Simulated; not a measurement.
# GeHS (doublet): PBE, BLYP, r2SCAN, B97M-V, PBE0, B3LYP, wB97M-V, B2PLYP over vertical spin and charge gaps, def2-QZVPP, part 2 of 3

Gaussian basis; def2-QZVPP, all electrons in the functionals, frozen cores in the correlation of double hybrids and RPA.

## Step 14: B97M-V, charge 0, doublet

Input file in.yaml:

```yaml
crystal:
  periodic: [false, false, false]
  atoms:
    - {symbol: Ge, position_ang: [0.000000, 0.016071, 0.692676]}
    - {symbol: S, position_ang: [0.000000, -0.075503, -1.512905]}
    - {symbol: H, position_ang: [0.000000, 1.243761, -1.790445]}
basis:
  gaussian: {orbitals: "def2-QZVPP.json"}
magnetization: {spin_polarized: true, initial_magnetization: 1}
hamiltonian: {xc: {name: B97M-V}}
```

The run is started by

```console
dft run in.yaml --threads 1 --pin off --events-out ev --progress --plain --max-ram 2393MiB
```

The program printed, shortened:

```text
Functional definition: B97M-V
  name "B97M-V"
  cite "Mardirossian & Head-Gordon, J. Chem. Phys. 142, 074111 (2015) doi:10.1063/1.4907719"
  cite "Becke, J. Chem. Phys. 107, 8554 (1997) doi:10.1063/1.475007"
  cite "Vydrov & Van Voorhis, J. Chem. Phys. 133, 244103 (2010) doi:10.1063/1.3521275"
  # Of w^i u^j: cxij and so on, Table III.
[...]
  gx(w, u) = cx00 + cx01*u + cx02*u^2 + (cx10 + cx11*u)*w
[...]
  gos(w, u) = cos00 + cos01*u + cos03*u^3 + cos10*w + cos32*w^3*u^2
[...]
      + integral(e_c_pw_mod_opposite_spin*gos(b97_w_opposite, b97_u_opposite)) + vv10(b, c)
891 factors; their error is unknown
[...]
mean field -67357.92116976 eV, -2475.3579461500 hartree, gradient 1.8e-5 eV, S^2 0.755026; 4 other end points of the search recorded, 0 dependent functions left out
reference -67357.92121778 eV, -2475.3579479147 hartree; 25, 24 occupied and 164, 165 virtual orbitals, 891 factors
Total energy: -67357.92121778 eV, -2475.3579479147 hartree
```

It took 43 s on 1 thread of Arm Neoverse V2, shared host; peak memory 0.46 GiB.

From the report: ⟨S²⟩ of the determinant 0.755 (pure doublet: 0.75).

## Step 15: B97M-V, charge 0, quartet

Edit in.yaml of step 14 so:

```diff
@@ -8,3 +8,3 @@
   gaussian: {orbitals: "def2-QZVPP.json"}
-magnetization: {spin_polarized: true, initial_magnetization: 1}
+magnetization: {spin_polarized: true, initial_magnetization: 3}
 hamiltonian: {xc: {name: B97M-V}}
```

The command is unchanged.

The program printed, shortened:

```text
Functional definition: B97M-V
  name "B97M-V"
  cite "Mardirossian & Head-Gordon, J. Chem. Phys. 142, 074111 (2015) doi:10.1063/1.4907719"
  cite "Becke, J. Chem. Phys. 107, 8554 (1997) doi:10.1063/1.475007"
  cite "Vydrov & Van Voorhis, J. Chem. Phys. 133, 244103 (2010) doi:10.1063/1.3521275"
  # Of w^i u^j: cxij and so on, Table III.
[...]
  gx(w, u) = cx00 + cx01*u + cx02*u^2 + (cx10 + cx11*u)*w
[...]
  gos(w, u) = cos00 + cos01*u + cos03*u^3 + cos10*w + cos32*w^3*u^2
[...]
      + integral(e_c_pw_mod_opposite_spin*gos(b97_w_opposite, b97_u_opposite)) + vv10(b, c)
891 factors; their error is unknown
[...]
mean field -67354.79949515 eV, -2475.2432267240 hartree, gradient 7.9e-6 eV, S^2 3.754414; 4 other end points of the search recorded, 0 dependent functions left out
reference -67354.79954498 eV, -2475.2432285551 hartree; 26, 23 occupied and 163, 166 virtual orbitals, 891 factors
Total energy: -67354.79954498 eV, -2475.2432285551 hartree
```

Wall time 47 s (1 thread of Arm Neoverse V2, shared host); peak memory 0.47 GiB.

From the report: ⟨S²⟩ of the determinant 3.754 (pure quartet: 3.75).

From charge 0, doublet: +301.2 kJ/mol.

## Step 16: B97M-V, charge 1, singlet

Edit in.yaml of step 15 so:

```diff
@@ -8,3 +8,3 @@
   gaussian: {orbitals: "def2-QZVPP.json"}
-magnetization: {spin_polarized: true, initial_magnetization: 3}
+total_charge: 1
 hamiltonian: {xc: {name: B97M-V}}
```

Launched as before.

The program printed, shortened:

```text
Functional definition: B97M-V
  name "B97M-V"
  cite "Mardirossian & Head-Gordon, J. Chem. Phys. 142, 074111 (2015) doi:10.1063/1.4907719"
  cite "Becke, J. Chem. Phys. 107, 8554 (1997) doi:10.1063/1.475007"
  cite "Vydrov & Van Voorhis, J. Chem. Phys. 133, 244103 (2010) doi:10.1063/1.3521275"
  # Of w^i u^j: cxij and so on, Table III.
[...]
  gx(w, u) = cx00 + cx01*u + cx02*u^2 + (cx10 + cx11*u)*w
[...]
  gos(w, u) = cos00 + cos01*u + cos03*u^3 + cos10*w + cos32*w^3*u^2
[...]
      + integral(e_c_pw_mod_opposite_spin*gos(b97_w_opposite, b97_u_opposite)) + vv10(b, c)
891 factors; their error is unknown
[...]
mean field -67350.55988103 eV, -2475.0874237786 hartree, gradient 7.9e-5 eV, S^2 0.000000; 0 other end points of the search recorded, 0 dependent functions left out
reference -67350.55993212 eV, -2475.0874256561 hartree; 24, 24 occupied and 165, 165 virtual orbitals, 891 factors
Total energy: -67350.55993212 eV, -2475.0874256561 hartree
```

It took 10 s on 1 thread of Arm Neoverse V2, shared host.

From charge 0, doublet: +710.3 kJ/mol.

## Step 17: B97M-V, charge 1, triplet

Edit in.yaml of step 16 so:

```diff
@@ -9,2 +9,3 @@
 total_charge: 1
+magnetization: {spin_polarized: true, initial_magnetization: 2}
 hamiltonian: {xc: {name: B97M-V}}
```

The command is unchanged.

The program printed, shortened:

```text
Functional definition: B97M-V
  name "B97M-V"
  cite "Mardirossian & Head-Gordon, J. Chem. Phys. 142, 074111 (2015) doi:10.1063/1.4907719"
  cite "Becke, J. Chem. Phys. 107, 8554 (1997) doi:10.1063/1.475007"
  cite "Vydrov & Van Voorhis, J. Chem. Phys. 133, 244103 (2010) doi:10.1063/1.3521275"
  # Of w^i u^j: cxij and so on, Table III.
[...]
  gx(w, u) = cx00 + cx01*u + cx02*u^2 + (cx10 + cx11*u)*w
[...]
  gos(w, u) = cos00 + cos01*u + cos03*u^3 + cos10*w + cos32*w^3*u^2
[...]
      + integral(e_c_pw_mod_opposite_spin*gos(b97_w_opposite, b97_u_opposite)) + vv10(b, c)
891 factors; their error is unknown
[...]
mean field -67347.79647995 eV, -2474.9858706620 hartree, gradient 7.2e-6 eV, S^2 2.005695; 13 other end points of the search recorded, 0 dependent functions left out
reference -67347.79653503 eV, -2474.9858726862 hartree; 25, 23 occupied and 164, 166 virtual orbitals, 891 factors
Total energy: -67347.79653503 eV, -2474.9858726862 hartree
```

It took 2.3 min on 1 thread of Arm Neoverse V2, shared host; peak memory 0.55 GiB.

From the report: ⟨S²⟩ of the determinant 2.006 (pure triplet: 2.00).

From charge 0, doublet: +976.9 kJ/mol.

## Step 18: PBE0, charge 0, doublet

Edit in.yaml of step 17 so:

```diff
@@ -8,4 +8,4 @@
   gaussian: {orbitals: "def2-QZVPP.json"}
-total_charge: 1
-magnetization: {spin_polarized: true, initial_magnetization: 2}
-hamiltonian: {xc: {name: B97M-V}}
+magnetization: {spin_polarized: true, initial_magnetization: 1}
+hamiltonian: {xc: {name: PBE0}}
+output: {orbitals: {seedname: orbitals}}
```

Same command.

The program printed, shortened:

```text
Functional definition: PBE0
  name "PBE0"
  cite "Adamo & Barone, J. Chem. Phys. 110, 6158 (1999) doi:10.1063/1.478522"
  cite "Perdew, Burke & Ernzerhof, Phys. Rev. Lett. 77, 3865 (1996) doi:10.1103/PhysRevLett.77.3865"
  parent pbe
[...]
986 factors; their error is unknown
[...]
mean field -67360.54872855 eV, -2475.4545071543 hartree, gradient 1.4e-5 eV, S^2 0.755741; 1 other end points of the search recorded, 0 dependent functions left out
reference -67360.54875361 eV, -2475.4545080752 hartree; 25, 24 occupied and 164, 165 virtual orbitals, 986 factors
Total energy: -67360.54875361 eV, -2475.4545080752 hartree
```

Wall time 9.5 s (1 thread of Arm Neoverse V2, shared host); peak memory 0.44 GiB.

From the report: ⟨S²⟩ of the determinant 0.756 (pure doublet: 0.75).

## Step 19: PBE0, charge 0, quartet

Edit in.yaml of step 18 so:

```diff
@@ -8,3 +8,3 @@
   gaussian: {orbitals: "def2-QZVPP.json"}
-magnetization: {spin_polarized: true, initial_magnetization: 1}
+magnetization: {spin_polarized: true, initial_magnetization: 3}
 hamiltonian: {xc: {name: PBE0}}
```

Same command.

The program printed, shortened:

```text
Functional definition: PBE0
  name "PBE0"
  cite "Adamo & Barone, J. Chem. Phys. 110, 6158 (1999) doi:10.1063/1.478522"
  cite "Perdew, Burke & Ernzerhof, Phys. Rev. Lett. 77, 3865 (1996) doi:10.1103/PhysRevLett.77.3865"
  parent pbe
[...]
986 factors; their error is unknown
[...]
mean field -67357.63690727 eV, -2475.3474996960 hartree, gradient 3.3e-5 eV, S^2 3.756281; 1 other end points of the search recorded, 0 dependent functions left out
reference -67357.63693415 eV, -2475.3475006839 hartree; 26, 23 occupied and 163, 166 virtual orbitals, 986 factors
Total energy: -67357.63693415 eV, -2475.3475006839 hartree
```

It took 11 s on 1 thread of Arm Neoverse V2, shared host; peak memory 0.45 GiB.

From the report: ⟨S²⟩ of the determinant 3.756 (pure quartet: 3.75).

From charge 0, doublet: +280.9 kJ/mol.

## Step 20: PBE0, charge 1, singlet

Edit in.yaml of step 19 so:

```diff
@@ -8,3 +8,3 @@
   gaussian: {orbitals: "def2-QZVPP.json"}
-magnetization: {spin_polarized: true, initial_magnetization: 3}
+total_charge: 1
 hamiltonian: {xc: {name: PBE0}}
```

The command is unchanged.

The program printed, shortened:

```text
Functional definition: PBE0
  name "PBE0"
  cite "Adamo & Barone, J. Chem. Phys. 110, 6158 (1999) doi:10.1063/1.478522"
  cite "Perdew, Burke & Ernzerhof, Phys. Rev. Lett. 77, 3865 (1996) doi:10.1103/PhysRevLett.77.3865"
  parent pbe
[...]
986 factors; their error is unknown
[...]
mean field -67353.06430164 eV, -2475.1794595388 hartree, gradient 5.3e-5 eV, S^2 0.000000; 0 other end points of the search recorded, 0 dependent functions left out
reference -67353.06432807 eV, -2475.1794605097 hartree; 24, 24 occupied and 165, 165 virtual orbitals, 986 factors
Total energy: -67353.06432807 eV, -2475.1794605097 hartree
```

Wall time 4 s (1 thread of Arm Neoverse V2, shared host); peak memory 0.36 GiB.

From charge 0, doublet: +722.1 kJ/mol.

## Step 21: PBE0, charge 1, triplet

Edit in.yaml of step 20 so:

```diff
@@ -9,2 +9,3 @@
 total_charge: 1
+magnetization: {spin_polarized: true, initial_magnetization: 2}
 hamiltonian: {xc: {name: PBE0}}
```

Same command.

The program printed, shortened:

```text
Functional definition: PBE0
  name "PBE0"
  cite "Adamo & Barone, J. Chem. Phys. 110, 6158 (1999) doi:10.1063/1.478522"
  cite "Perdew, Burke & Ernzerhof, Phys. Rev. Lett. 77, 3865 (1996) doi:10.1103/PhysRevLett.77.3865"
  parent pbe
[...]
986 factors; their error is unknown
[...]
mean field -67350.46860715 eV, -2475.0840695254 hartree, gradient 9.9e-6 eV, S^2 2.010429; 2 other end points of the search recorded, 0 dependent functions left out
reference -67350.46863637 eV, -2475.0840705993 hartree; 25, 23 occupied and 164, 166 virtual orbitals, 986 factors
Total energy: -67350.46863637 eV, -2475.0840705993 hartree
```

Run time: 22 s. Hardware: 1 thread of Arm Neoverse V2, shared host; peak memory 0.65 GiB.

From the report: ⟨S²⟩ of the determinant 2.010 (pure triplet: 2.00).

From charge 0, doublet: +972.6 kJ/mol.

## Step 22: B3LYP, charge 0, doublet

Edit in.yaml of step 21 so:

```diff
@@ -8,5 +8,3 @@
   gaussian: {orbitals: "def2-QZVPP.json"}
-total_charge: 1
-magnetization: {spin_polarized: true, initial_magnetization: 2}
-hamiltonian: {xc: {name: PBE0}}
-output: {orbitals: {seedname: orbitals}}
+magnetization: {spin_polarized: true, initial_magnetization: 1}
+hamiltonian: {xc: {name: B3LYP}}
```

Launched as before.

The program printed, shortened:

```text
Functional definition: B3LYP
  name "B3LYP"
  cite "Stephens, Devlin, Chabalowski & Frisch, J. Phys. Chem. 98, 11623 (1994) doi:10.1021/j100096a001"
  cite "Becke, Phys. Rev. A 38, 3098 (1988) doi:10.1103/PhysRevA.38.3098"
  cite "Lee, Yang & Parr, Phys. Rev. B 37, 785 (1988) doi:10.1103/PhysRevB.37.785"
  cite "Vosko, Wilk & Nusair, Can. J. Phys. 58, 1200 (1980) doi:10.1139/p80-159"
[...]
961 factors; their error is unknown
[...]
mean field -67373.36215683 eV, -2475.9253919585 hartree, gradient 1.3e-5 eV, S^2 0.753529; 1 other end points of the search recorded, 0 dependent functions left out
reference -67373.36235015 eV, -2475.9253990628 hartree; 25, 24 occupied and 164, 165 virtual orbitals, 961 factors
Total energy: -67373.36235015 eV, -2475.9253990628 hartree
```

Wall time 9.5 s (1 thread of Arm Neoverse V2, shared host); peak memory 0.44 GiB.

From the report: ⟨S²⟩ of the determinant 0.754 (pure doublet: 0.75).

## Step 23: B3LYP, charge 0, quartet

Edit in.yaml of step 22 so:

```diff
@@ -8,3 +8,3 @@
   gaussian: {orbitals: "def2-QZVPP.json"}
-magnetization: {spin_polarized: true, initial_magnetization: 1}
+magnetization: {spin_polarized: true, initial_magnetization: 3}
 hamiltonian: {xc: {name: B3LYP}}
```

The command is unchanged.

The program printed, shortened:

```text
Functional definition: B3LYP
  name "B3LYP"
  cite "Stephens, Devlin, Chabalowski & Frisch, J. Phys. Chem. 98, 11623 (1994) doi:10.1021/j100096a001"
  cite "Becke, Phys. Rev. A 38, 3098 (1988) doi:10.1103/PhysRevA.38.3098"
  cite "Lee, Yang & Parr, Phys. Rev. B 37, 785 (1988) doi:10.1103/PhysRevB.37.785"
  cite "Vosko, Wilk & Nusair, Can. J. Phys. 58, 1200 (1980) doi:10.1139/p80-159"
[...]
961 factors; their error is unknown
[...]
mean field -67370.22339006 eV, -2475.8100444072 hartree, gradient 2.1e-5 eV, S^2 3.754962; 1 other end points of the search recorded, 0 dependent functions left out
reference -67370.22358851 eV, -2475.8100516999 hartree; 26, 23 occupied and 163, 166 virtual orbitals, 961 factors
Total energy: -67370.22358851 eV, -2475.8100516999 hartree
```

Wall time 11 s (1 thread of Arm Neoverse V2, shared host); peak memory 0.44 GiB.

From the report: ⟨S²⟩ of the determinant 3.755 (pure quartet: 3.75).

From charge 0, doublet: +302.8 kJ/mol.

## Step 24: B3LYP, charge 1, singlet

Edit in.yaml of step 23 so:

```diff
@@ -8,3 +8,3 @@
   gaussian: {orbitals: "def2-QZVPP.json"}
-magnetization: {spin_polarized: true, initial_magnetization: 3}
+total_charge: 1
 hamiltonian: {xc: {name: B3LYP}}
```

The command is unchanged.

The program printed, shortened:

```text
Functional definition: B3LYP
  name "B3LYP"
  cite "Stephens, Devlin, Chabalowski & Frisch, J. Phys. Chem. 98, 11623 (1994) doi:10.1021/j100096a001"
  cite "Becke, Phys. Rev. A 38, 3098 (1988) doi:10.1103/PhysRevA.38.3098"
  cite "Lee, Yang & Parr, Phys. Rev. B 37, 785 (1988) doi:10.1103/PhysRevB.37.785"
  cite "Vosko, Wilk & Nusair, Can. J. Phys. 58, 1200 (1980) doi:10.1139/p80-159"
[...]
961 factors; their error is unknown
[...]
mean field -67365.92533045 eV, -2475.6520936298 hartree, gradient 7.6e-5 eV, S^2 0.000000; 0 other end points of the search recorded, 0 dependent functions left out
reference -67365.92553093 eV, -2475.6521009973 hartree; 24, 24 occupied and 165, 165 virtual orbitals, 961 factors
Total energy: -67365.92553093 eV, -2475.6521009973 hartree
```

Wall time 4 s (1 thread of Arm Neoverse V2, shared host); peak memory 0.36 GiB.

From charge 0, doublet: +717.5 kJ/mol.

## Step 25: B3LYP, charge 1, triplet

Edit in.yaml of step 24 so:

```diff
@@ -9,2 +9,3 @@
 total_charge: 1
+magnetization: {spin_polarized: true, initial_magnetization: 2}
 hamiltonian: {xc: {name: B3LYP}}
```

Launched as before.

The program printed, shortened:

```text
Functional definition: B3LYP
  name "B3LYP"
  cite "Stephens, Devlin, Chabalowski & Frisch, J. Phys. Chem. 98, 11623 (1994) doi:10.1021/j100096a001"
  cite "Becke, Phys. Rev. A 38, 3098 (1988) doi:10.1103/PhysRevA.38.3098"
  cite "Lee, Yang & Parr, Phys. Rev. B 37, 785 (1988) doi:10.1103/PhysRevB.37.785"
  cite "Vosko, Wilk & Nusair, Can. J. Phys. 58, 1200 (1980) doi:10.1139/p80-159"
[...]
961 factors; their error is unknown
[...]
mean field -67363.20464744 eV, -2475.5521103733 hartree, gradient 2.3e-6 eV, S^2 2.006951; 5 other end points of the search recorded, 0 dependent functions left out
reference -67363.20484970 eV, -2475.5521178062 hartree; 25, 23 occupied and 164, 166 virtual orbitals, 961 factors
Total energy: -67363.20484970 eV, -2475.5521178062 hartree
```

Run time: 35 s. Hardware: 1 thread of Arm Neoverse V2, shared host; peak memory 0.65 GiB.

From the report: ⟨S²⟩ of the determinant 2.007 (pure triplet: 2.00).

From charge 0, doublet: +980.0 kJ/mol.

(Continued in part 3 of 3.)
